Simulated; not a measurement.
# NaTcO3 (Pm-3m): relaxations under a series of pressures, by script

How does NaTcO3 (Pm-3m) give way under pressure? The task is relaxations under a series of pressures, for NaTcO3 (Pm-3m).

All numbers are computed with the Python package of the program. Level of theory: DFT PBEsol, plane waves, PAW.

### Step 1. The structure

Symmetry: Pm-3m, No. 221, cubic system. Conventional cell: a = 3.815 Å, b = 3.815 Å, c = 3.815 Å, α = 90.00°, β = 90.00°, γ = 90.00°. Na (site symmetry m-3m) has 12 O at 2.70 Å in its first shell of neighbours. Tc (site symmetry m-3m) is surrounded by 6 O at 1.91 Å. O (site symmetry 4/mmm) has 2 Tc at 1.91 Å and 4 Na at 2.70 Å in its first shell of neighbours.

The script holds or builds the structure itself.

### Step 2. Script

File compress.py:

```python
import dft as az
import numpy as np
import pandas as pd
from pymatgen.core import Lattice, Structure
from pymatgen.io.ase import AseAtomsAdaptor

def edges_and_angles(cell):
    cell = np.asarray(cell)
    a, b, c = np.linalg.norm(cell, axis=1)
    cosines = cell[1] @ cell[2] / (b * c), cell[0] @ cell[2] / (a * c), cell[0] @ cell[1] / (a * b)
    return (a, b, c, *np.degrees(np.arccos(cosines)))

pmg_structure = Structure(
    Lattice([(3.815374, 0.0, 0.0), (0.0, 3.815374, 0.0), (0.0, 0.0, 3.815374)]),
    ["Na", "Tc", "O", "O", "O"],
    [
        (0.0, 0.0, 0.0),
        (0.5, 0.5, 0.5),
        (0.5, 0.5, 0.0),
        (0.5, 0.0, 0.5),
        (0.0, 0.5, 0.5),
    ],
)
system = az.Crystal.from_ase(AseAtomsAdaptor.get_atoms(pmg_structure))

calculation = (
    system.calculation()
    .occupations("Fermi-Dirac", width=0.1)
    .basis(550)
    .kpoints(density=3.8)
    .functional(az.Functional.PBESOL)
)

rows = []
for pressure in [-2, 0, 2, 5, 10]:
    outcome = calculation.relax(cell=True, pressure=pressure, force_tolerance=0.05, max_steps=60).run()
    cell = outcome.lattice.cell_ang
    n_atoms = len(outcome.lattice.sites)
    volume = abs(np.linalg.det(cell)) / n_atoms
    enthalpy = outcome.report["free_energy_ev"] / n_atoms + pressure * volume / 160.21766
    rows.append((pressure, volume, enthalpy, *edges_and_angles(cell)))
    print(f"{pressure} GPa done: {volume:.4f} A^3/atom")

table = pd.DataFrame(rows, columns=["P_GPa", "V_A3_atom", "H_eV_atom", "a", "b", "c", "alpha", "beta", "gamma"])
print(table.round(4).to_string(index=False))
p, v = np.array([row[0] for row in rows], float), np.array([row[1] for row in rows])
print("mean bulk modulus between rows (GPa):", np.round(-np.diff(p) / np.diff(np.log(v)), 1))
```

### Step 3. What the engine is handed

The package turns the script's settings into the engine's input (first run):

```yaml
crystal:
  lattice:
    - [3.815374, 0.0, 0.0]
    - [0.0, 3.815374, 0.0]
    - [0.0, 0.0, 3.815374]
  atoms:
    - { symbol: Na, position: [0.0, 0.0, 0.0] }
    - { symbol: Tc, position: [0.5, 0.5, 0.5] }
    - { symbol: O, position: [0.5, 0.5, 0.0] }
    - { symbol: O, position: [0.5, 0.0, 0.5] }
    - { symbol: O, position: [0.0, 0.5, 0.5] }
basis:
  ecutwfc: 550.0
kpoints:
  mp_grid:
    kspacing: 0.2631578947368421
hamiltonian:
  xc: pbesol
scf:
  occupations:
    method: fermi_dirac
    width: 0.1
relax:
  f_tol: 0.05
  max_steps: 60
  cell:
    p_target: -2.0
```

### Step 4. The run

On the command line:

```
> python compress.py
```

Log:

```text
-2 GPa done: 11.2379 A^3/atom
0 GPa done: 11.1294 A^3/atom
2 GPa done: 11.0259 A^3/atom
5 GPa done: 10.8795 A^3/atom
10 GPa done: 10.6595 A^3/atom
 P_GPa  V_A3_atom  H_eV_atom      a      b      c  alpha  beta  gamma
    -2    11.2379 -1699.5039 3.8302 3.8302 3.8302   90.0  90.0   90.0
     0    11.1294 -1699.3643 3.8178 3.8178 3.8178   90.0  90.0   90.0
     2    11.0259 -1699.2261 3.8059 3.8059 3.8059   90.0  90.0   90.0
     5    10.8795 -1699.0210 3.7890 3.7890 3.7890   90.0  90.0   90.0
    10    10.6595 -1698.6849 3.7633 3.7633 3.7633   90.0  90.0   90.0
mean bulk modulus between rows (GPa): [206.2 213.9 224.5 244.8]
```

It took 50 s on 1 thread of Arm Neoverse V2, shared host; peak memory 0.52 GiB.

### Step 5. Run by run

One row for each of the 5 runs:

| run | pressure asked (GPa) | energy from run 2 (meV/atom) | final volume (Å³/atom) | pressure (GPa) | SCF cycles in all | CPU time (s) |
| --- | --- | --- | --- | --- | --- | --- |
| 1 | -2 | 0.68 | 11.24 | -1.99 | 25 | 9.1 |
| 2 | 0 | 0.00 | 11.13 | 0.00 | 22 | 8.2 |
| 3 | 2 | 0.64 | 11.03 | 2.00 | 25 | 9 |
| 4 | 5 | 3.84 | 10.88 | 5.02 | 26 | 9.1 |
| 5 | 10 | 14.09 | 10.66 | 10.00 | 33 | 13 |

Energies are free energies F = E - TS of the smeared occupations. 

### Step 6. The relaxation of run 1, step by step

Step by step:

```
step  E - E(step 1) (eV/cell)  largest force component (eV/Å)  pressure (GPa)  volume (Å³)
   1                   0.0000                          0.0000            0.40        55.54
   2                   0.0021                          0.0000           -1.59        56.08
   3                   0.0034                          0.0000           -1.99        56.19
   4                   0.0033                          0.0000           -1.99        56.19
```

Step 1 is the start. Step 4 repeats the geometry before it on a plane-wave basis chosen anew for that cell, so its energy need not be comparable with the rows above.

«Before» is this run's own start.

|  | before | after | change |
| --- | --- | --- | --- |
| a (Å) | 3.815 | 3.830 | +0.4 % |
| b (Å) | 3.815 | 3.830 | +0.4 % |
| c (Å) | 3.815 | 3.830 | +0.4 % |
| volume (Å³/atom) | 11.11 | 11.24 | +1.2 % |
| shortest distance (Å) | 1.908 | 1.915 | +0.4 % |
| space group (0.01 Å) | Pm-3m | Pm-3m | same |

The run keeps the 48 symmetry operations of the start, so it could not have lowered the symmetry.

Under a set pressure the enthalpy E + pV is minimised, so E itself may rise.

### Step 7. Path of the relaxation of run 5

The steps of the relaxation:

| step | energy from step 1 (eV/cell) | largest force component (eV/Å) | pressure (GPa) | volume (Å³) |
| --- | --- | --- | --- | --- |
| 1 | 0.0000 | 0.0000 | 0.40 | 55.54 |
| 2 | 0.0620 | 0.0000 | 9.37 | 53.43 |
| 3 | 0.0706 | 0.0000 | 10.04 | 53.29 |
| 4 | 0.0710 | 0.0000 | 10.05 | 53.29 |
| 5 | 0.0703 | 0.0000 | 10.00 | 53.30 |
| 6 | 0.0703 | 0.0000 | 10.00 | 53.30 |

Step 1 is the start. Steps 4, 6 each repeat the geometry before them on a plane-wave basis chosen anew, so the energy can jump there without any move.

«Before» is this run's own start.

|  | before | after | change |
| --- | --- | --- | --- |
| a (Å) | 3.815 | 3.763 | -1.4 % |
| b (Å) | 3.815 | 3.763 | -1.4 % |
| c (Å) | 3.815 | 3.763 | -1.4 % |
| volume (Å³/atom) | 11.11 | 10.66 | -4.0 % |
| shortest distance (Å) | 1.908 | 1.882 | -1.4 % |
| space group (0.01 Å) | Pm-3m | Pm-3m | same |

Forces and stress were held to the start's 48 operations: a distortion of lower symmetry was not tested.

Under a set pressure the enthalpy E + pV is minimised, so E itself may rise.

### Step 8. Summary of results

| quantity | value |
| --- | --- |
| bulk modulus between neighbouring pressures | 206.2 to 244.8 GPa |
| runs compared | 5 |
| range of energy | 14.09 meV/atom |

**Reading.** The crystal stiffens as it is compressed. The volume falls from 11.24 Å³ an atom at -2 GPa to 10.66 at 10 GPa, by 5.1 %. Between -2 and 0 GPa, -V dP/dV is about 206 GPa, a mean over that step. In run 1, the volume grew by 1.2 % over 2 moves under the -2 GPa asked, and the space group stayed Pm-3m. In run 5, over 3 moves the cell shrank by 4.0 % in volume under the 10 GPa asked, and the space group stayed Pm-3m. Notes:
- Spin is left out of this run.
- At a fixed pressure a relaxation lowers the enthalpy F + PV, while F alone can rise.
- For a metal this k-point mesh is coarse: on a finer one energies can move by several to tens of meV an atom and pressures by half a GPa or more, differences at one mesh by less.
- This cell is a computed structure, which may not be the phase found in nature.
- Symmetry holds the cell in this phase, so another phase that may be stable under pressure is not reached.
